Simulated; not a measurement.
# BrGaH₂OS: a spread of methods and bases

How do the results and run time of BrGaH₂OS respond when the settings are drawn wide?

Program: an electronic-structure code, Gaussian basis. Level of theory: the settings change from run to run. These are calculated values, not measurements.

**1. The relaxed structure**

An earlier PBE0-D4 in a triple-zeta def2 set relaxation fixed the geometry.

6 atoms, charge 0, spin multiplicity 1.

Atoms are counted from 1 here; the program's logs count them from 0.

Bond lengths: O1–Ga2 1.774 Å, O1–H5 0.960 Å, Ga2–S3 2.188 Å, Ga2–Br4 2.265 Å, S3–H6 1.344 Å. Angles: Ga2–O1–H5 114.4°, O1–Ga2–S3 125.0°, O1–Ga2–Br4 115.9°, S3–Ga2–Br4 119.1°, Ga2–S3–H6 93.7°.

**2. HSE06/def2-TZVP**

Set apart from the defaults: a point charge of -1.00 e beside it, D3(BJ) dispersion.

in.yaml reads:

```yaml
crystal:
  periodic: [false, false, false]
  atoms:
    - {symbol: O, position_ang: [-0.433158, 0.847442, -1.307751]}
    - {symbol: Ga, position_ang: [-0.173746, -0.536368, -0.228461]}
    - {symbol: S, position_ang: [0.725535, -0.422649, 1.763227]}
    - {symbol: Br, position_ang: [-0.843988, -2.549266, -1.021736]}
    - {symbol: H, position_ang: [-0.141827, 1.689169, -0.950154]}
    - {symbol: H, position_ang: [0.909184, 0.907674, 1.698676]}
basis:
  gaussian: {orbitals: def2-TZVP, point_charges: [{charge: -1.00, position_ang: [5.449, 0.992, -0.002]}]}
hamiltonian: {xc: {name: HSE06}, dispersion: d3bj}
output: {forces: true}
```

Run with:

```
> dft run in.yaml --threads 4 --pin off --events-out ev --progress --plain --max-ram 10444MiB
```

Output:

```text
Functional definition: HSE06
  name "HSE06"
  cite "Heyd, Scuseria & Ernzerhof, J. Chem. Phys. 118, 8207 (2003) doi:10.1063/1.1564060"
  cite "Krukau, Vydrov, Izmaylov & Scuseria, J. Chem. Phys. 125, 224106 (2006) doi:10.1063/1.2404663"
  cite "Heyd & Scuseria, J. Chem. Phys. 120, 7274 (2004) doi:10.1063/1.1668634"
  cite "Ernzerhof & Perdew, J. Chem. Phys. 109, 3313 (1998) doi:10.1063/1.476928"
  cite "Perdew, Burke & Ernzerhof, Phys. Rev. Lett. 77, 3865 (1996) doi:10.1103/PhysRevLett.77.3865"
  parent pbe
  parameter a = 0.25
  parameter omega = 0.11/bohr
  # The whole range is PBE's own exchange, as in plane waves. The composition of these papers is wPBEh.
  exchange = pbe_x - a*pbe_x_sr(omega) + a*exact_x_sr(omega)
  correlation = pbe_c
1336 factors; their error is unknown
75 factors; integrals over basis functions are off by at most 8.6e-7 eV
mean field evaluation 1: about -135316.2408 eV, gradient 6.3e1 eV
mean field evaluation 2: about -135280.8988 eV, gradient 1.4e2 eV
mean field evaluation 4: about -135322.3472 eV, gradient 1.2e1 eV
mean field evaluation 8: about -135322.5849 eV, gradient 1.7e-1 eV
mean field evaluation 16: about -135323.2310 eV, gradient 2.9e-4 eV
mean field -135323.23099411 eV, -4973.0370136533 hartree, gradient 2.4e-5 eV, S^2 0.000000; 0 other end points of the search recorded, 0 dependent functions left out
the calculation of the forces begins
reference -135323.23103033 eV, -4973.0370149840 hartree; 46, 46 occupied and 130, 130 virtual orbitals, 1336 factors
Total energy: -135323.35224360 eV, -4973.0414694897 hartree
Atom 0 at    -0.433158     0.847442    -1.307751 Å, force    -0.237116    -0.007985    -0.084350 eV/Å
Atom 1 at    -0.173746    -0.536368    -0.228461 Å, force     0.390214     0.259846     0.208039 eV/Å
Atom 2 at     0.725535    -0.422649     1.763227 Å, force    -0.188016    -0.046354    -0.018717 eV/Å
Atom 3 at    -0.843988    -2.549266    -1.021736 Å, force    -0.114640    -0.164325    -0.082446 eV/Å
Atom 4 at    -0.141827     1.689169    -0.950154 Å, force     0.127930    -0.040156     0.016045 eV/Å
Atom 5 at     0.909184     0.907674     1.698676 Å, force     0.101236    -0.027977    -0.046959 eV/Å
Dipole moment:     0.398832     0.578711     0.280759 e Å
```

It took 3.8 s on 4 threads of Intel Xeon Platinum 8175M at 2.50GHz, shared host; peak memory 0.59 GiB.

Largest force 0.513 eV/Å, dipole 3.64 D.

**3. RPBE/def2-mTZVP**

This run has charge -1, multiplicity 2, D3(BJ) dispersion, high accuracy.

in.yaml, as its differences from that of step 2:

```diff
@@ -10,4 +10,6 @@
 basis:
-  gaussian: {orbitals: def2-TZVP, point_charges: [{charge: -1.00, position_ang: [5.449, 0.992, -0.002]}]}
-hamiltonian: {xc: {name: HSE06}, dispersion: d3bj}
-output: {forces: true}
+  gaussian: {orbitals: def2-mTZVP}
+total_charge: -1
+magnetization: {spin_polarized: true, initial_magnetization: 1}
+hamiltonian: {xc: {name: RPBE}, dispersion: d3bj}
+accuracy: high
```

Launched as before.

Output:

```text
Functional definition: RPBE
  name "RPBE"
  cite "Hammer, Hansen & Nørskov, Phys. Rev. B 59, 7413 (1999) doi:10.1103/PhysRevB.59.7413"
  cite "Perdew, Burke & Ernzerhof, Phys. Rev. Lett. 77, 3865 (1996) doi:10.1103/PhysRevLett.77.3865"
  parameter kappa = 0.804
  parameter beta = 0.06672455060314922
  exchange = rpbe_x(kappa = kappa, mu = beta*pi^2/3)
  correlation = pbe_c(beta = beta)
2254 factors; integrals over basis functions are off by at most 1.3e-8 eV
mean field evaluation 1: about -135331.7542 eV, gradient 3.7e1 eV
mean field evaluation 2: about -135290.8396 eV, gradient 1.1e2 eV
mean field evaluation 4: about -135335.4288 eV, gradient 6.2e0 eV
mean field evaluation 8: about -135335.5588 eV, gradient 3.6e-1 eV
mean field evaluation 16: about -135335.5596 eV, gradient 1.4e-4 eV
mean field evaluation 32: about -135335.0439 eV, gradient 3.8e0 eV
mean field -135335.55959819 eV, -4973.4900814965 hartree, gradient 5.9e-8 eV, S^2 0.751922; 4 other end points of the search recorded, 0 dependent functions left out
reference -135335.55960141 eV, -4973.4900816148 hartree; 47, 46 occupied and 77, 78 virtual orbitals, 2254 factors
Total energy: -135336.70128830 eV, -4973.5320378343 hartree
```

Wall time 7 s (4 threads of Intel Xeon Platinum 8175M at 2.50GHz, shared host); peak memory 0.45 GiB.

⟨S²⟩ 0.752.

**4. rPW86-PBE/6-31G**

in.yaml, as its differences from that of step 3:

```diff
@@ -10,6 +10,3 @@
 basis:
-  gaussian: {orbitals: def2-mTZVP}
-total_charge: -1
-magnetization: {spin_polarized: true, initial_magnetization: 1}
-hamiltonian: {xc: {name: RPBE}, dispersion: d3bj}
-accuracy: high
+  gaussian: {orbitals: 6-31G}
+hamiltonian: {xc: {name: rPW86-PBE}}
```

Same command.

Output:

```text
Functional definition: rPW86-PBE
  name "rPW86-PBE"
  cite "Murray, Lee & Langreth, J. Chem. Theory Comput. 5, 2754 (2009) doi:10.1021/ct900365q"
  cite "Perdew, Burke & Ernzerhof, Phys. Rev. Lett. 77, 3865 (1996) doi:10.1103/PhysRevLett.77.3865"
  parent pbe
  exchange = rpw86_x
  correlation = pbe_c
1078 factors; their error is unknown
mean field evaluation 1: about -135370.1412 eV, gradient 6.8e1 eV
mean field evaluation 2: about -135271.2869 eV, gradient 1.9e2 eV
mean field evaluation 4: about -135377.6807 eV, gradient 1.8e1 eV
mean field evaluation 8: about -135378.6678 eV, gradient 2.3e-1 eV
mean field evaluation 16: about -135378.6343 eV, gradient 1.1e-4 eV
mean field -135378.63432251 eV, -4975.0730484181 hartree, gradient 1.6e-5 eV, S^2 0.000000; 0 other end points of the search recorded, 0 dependent functions left out
reference -135378.63443534 eV, -4975.0730525645 hartree; 46, 46 occupied and 38, 38 virtual orbitals, 1078 factors
Total energy: -135378.63443534 eV, -4975.0730525645 hartree
```

It took 1.6 s on 4 threads of Intel Xeon Platinum 8175M at 2.50GHz, shared host.

**5. B2GP-PLYP/def2-TZVPP**

Options: density fitting with cc-pVTZ-jkfit, relativity set to scalar, the search for lower states set to off.

in.yaml, as its differences from that of step 4:

```diff
@@ -10,3 +10,4 @@
 basis:
-  gaussian: {orbitals: 6-31G}
-hamiltonian: {xc: {name: rPW86-PBE}}
+  gaussian: {orbitals: def2-TZVPP, fitting: {mean_field: cc-pVTZ-jkfit}}
+hamiltonian: {xc: {name: B2GP-PLYP}, pseudopotentials: {relativity: scalar}}
+scf: {lower_state_search: off}
```

The command is unchanged.

Output:

```text
Functional definition: B2GP-PLYP
  name "B2GP-PLYP"
  cite "Karton, Tarnopolsky, Lamère, Schatz & Martin, J. Phys. Chem. A 112, 12868 (2008) doi:10.1021/jp801805p"
  cite "Becke, Phys. Rev. A 38, 3098 (1988) doi:10.1103/PhysRevA.38.3098"
  cite "Lee, Yang & Parr, Phys. Rev. B 37, 785 (1988) doi:10.1103/PhysRevB.37.785"
  parameter a = 0.65
  parameter c = 0.36
  exchange = (1 - a)*b88_x + a*exact_x
  correlation = (1 - c)*lyp_c + c*(mp2_os + mp2_ss)
these checks for a lower state are left out or cut short: stability, starts, cluster_reference, orbital_swaps, neighbouring_geometries, increment
674 factors; integrals over basis functions are off by at most 1.3e0 eV
mean field evaluation 1: about -136406.8458 eV, gradient 4.9e1 eV
mean field evaluation 2: about -136406.8457 eV, gradient 4.9e1 eV
mean field evaluation 4: about -136410.9556 eV, gradient 3.8e0 eV
mean field evaluation 8: about -136410.9954 eV, gradient 3.7e-2 eV
mean field evaluation 16: about -136410.9954 eV, gradient 2.2e-5 eV
mean field -136410.99538629 eV, -5013.0116177526 hartree, gradient 1.7e-6 eV, S^2 0.000000; 0 other end points of the search recorded, 0 dependent functions left out
24 core orbitals not correlated: weight in the atoms' cores, before any rotation towards them, 1.000 or more for the frozen orbitals, at most 0.000 for the correlated occupied ones
reference -136410.99550282 eV, -5013.0116220349 hartree; 22, 22 occupied and 151, 151 virtual orbitals, 674 factors
second order -28.83539561 eV of doubles, -0.00000000 eV of singles
Total energy: -136421.37624524 eV, -5013.3931072825 hartree
Relativity: scalar
Checks for a lower state left out: stability, starts, cluster_reference, orbital_swaps, neighbouring_geometries, increment
```

It took 2 s on 4 threads of Intel Xeon Platinum 8175M at 2.50GHz, shared host.

**6. wPBEh/def2-SVP**

Set apart from the defaults: charge +1, multiplicity 2, a grid of angular degree 11, a point charge of -1.00 e beside it, high accuracy.

in.yaml, as its differences from that of step 5:

```diff
@@ -10,4 +10,6 @@
 basis:
-  gaussian: {orbitals: def2-TZVPP, fitting: {mean_field: cc-pVTZ-jkfit}}
-hamiltonian: {xc: {name: B2GP-PLYP}, pseudopotentials: {relativity: scalar}}
-scf: {lower_state_search: off}
+  gaussian: {orbitals: def2-SVP, final_grid: {core_spheres: 5, valence_spheres: 4, degree: 11}, point_charges: [{charge: -1.00, position_ang: [5.602, 0.667, -0.310]}]}
+total_charge: 1
+magnetization: {spin_polarized: true, initial_magnetization: 1}
+hamiltonian: {xc: {name: wPBEh}}
+accuracy: high
```

The command is unchanged.

Output:

```text
Functional definition: wPBEh
  name "wPBEh"
  cite "Heyd, Scuseria & Ernzerhof, J. Chem. Phys. 118, 8207 (2003) doi:10.1063/1.1564060"
  cite "Krukau, Vydrov, Izmaylov & Scuseria, J. Chem. Phys. 125, 224106 (2006) doi:10.1063/1.2404663"
  cite "Heyd & Scuseria, J. Chem. Phys. 120, 7274 (2004) doi:10.1063/1.1668634"
  cite "Ernzerhof & Perdew, J. Chem. Phys. 109, 3313 (1998) doi:10.1063/1.476928"
  cite "Perdew, Burke & Ernzerhof, Phys. Rev. Lett. 77, 3865 (1996) doi:10.1103/PhysRevLett.77.3865"
  parent pbe
  parameter a = 0.25
  parameter omega = 0.11/bohr
  exchange = wpbe_x - a*pbe_x_sr(omega) + a*exact_x_sr(omega)
  correlation = pbe_c
2039 factors; integrals over basis functions are off by at most 9.3e-9 eV
100 factors; integrals over basis functions are off by at most 1.0e-9 eV
mean field evaluation 1: about -135282.1610 eV, gradient 5.5e1 eV
mean field evaluation 2: about -135157.4484 eV, gradient 1.4e2 eV
mean field evaluation 4: about -135288.2544 eV, gradient 3.2e1 eV
mean field evaluation 8: about -135294.0589 eV, gradient 1.7e0 eV
mean field evaluation 16: about -135294.1821 eV, gradient 1.6e-2 eV
mean field evaluation 32: about -135294.1821 eV, gradient 2.6e-5 eV
mean field evaluation 64: about -135293.9580 eV, gradient 1.9e0 eV
mean field -135294.18208902 eV, -4971.9694860811 hartree, gradient 4.4e-8 eV, S^2 0.756506; 10 other end points of the search recorded, 0 dependent functions left out
reference -135294.18209170 eV, -4971.9694861797 hartree; 46, 45 occupied and 60, 61 virtual orbitals, 2039 factors
Total energy: -135294.18209170 eV, -4971.9694861797 hartree
```

Wall time 9.5 s (4 threads of Intel Xeon Platinum 8175M at 2.50GHz, shared host); peak memory 0.86 GiB.

⟨S²⟩ 0.757.

(Continued in part 2 of 2.)
